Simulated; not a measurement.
LiRh: band structure with PBEsol

Crystal: LiRh.

```
Rh Li
1.0
     2.65230    0.00000    0.00000
    -1.32615    2.29696    0.00000
     0.00000    0.00000    4.32660
Rh Li
1 1
Direct
  0.66667 0.33333 0.00000
  0.00000 0.00000 0.50000
```

The cell comes from a database or a generator and needn't be the stable form of this composition.

```yaml
Program: an electronic-structure code
Task: band structure
Functional: PBEsol
Potentials_or_basis: all-electron LAPW, relativistic spinors
Cutoff: 285 eV (chosen from the basis error)
Basis_error_allowed: 0.001 eV/atom
k_mesh: 8 × 8 × 5
Occupations: fermi-dirac, width 0.05 eV
Spin: spin-orbit coupling, no magnetisation
```

```
Pressure                : -2.7 GPa
Band gap along the path : none (metal or under the smearing width)
```

Stress tensor (GPa, compression positive):
```
-3.72  0.00  0.00
 0.00 -3.72  0.00
 0.00  0.00 -0.73
```

Levels at the corners of the path, in eV from the Fermi level:
```csv
point,band 26,band 27,band 28,band 29,band 30,band 31,band 32,band 33,band 34,band 35
Γ,-2.14,-1.80,-1.80,0.25,0.25,0.44,0.44,0.83,0.83,7.72
M,-1.93,-0.36,-0.36,1.59,1.59,1.68,1.68,5.00,5.00,8.13
K,-2.29,-2.23,-2.12,-1.48,-1.48,4.11,4.15,5.21,5.21,8.01
Γ,-2.14,-1.80,-1.80,0.25,0.25,0.44,0.44,0.83,0.83,7.72
A,-2.13,-1.93,-1.93,-1.79,-1.79,0.22,0.22,0.41,0.41,12.19
L,-0.72,-0.40,-0.40,1.68,1.68,1.88,1.88,2.47,2.47,8.41
H,-2.32,-2.15,-2.12,-0.54,-0.53,3.71,3.71,6.10,6.15,7.58
A,-2.13,-1.93,-1.93,-1.79,-1.79,0.22,0.22,0.41,0.41,12.19
```

Wall time 100 s on 1 thread of Intel(R) Xeon(R) Processor @ 2.50GHz (Skylake/Cascade Lake), on a shared host, peak memory 0.49 GiB.

Caveat: the k mesh is thin for a metal, which can move the energy by tens of meV per atom.
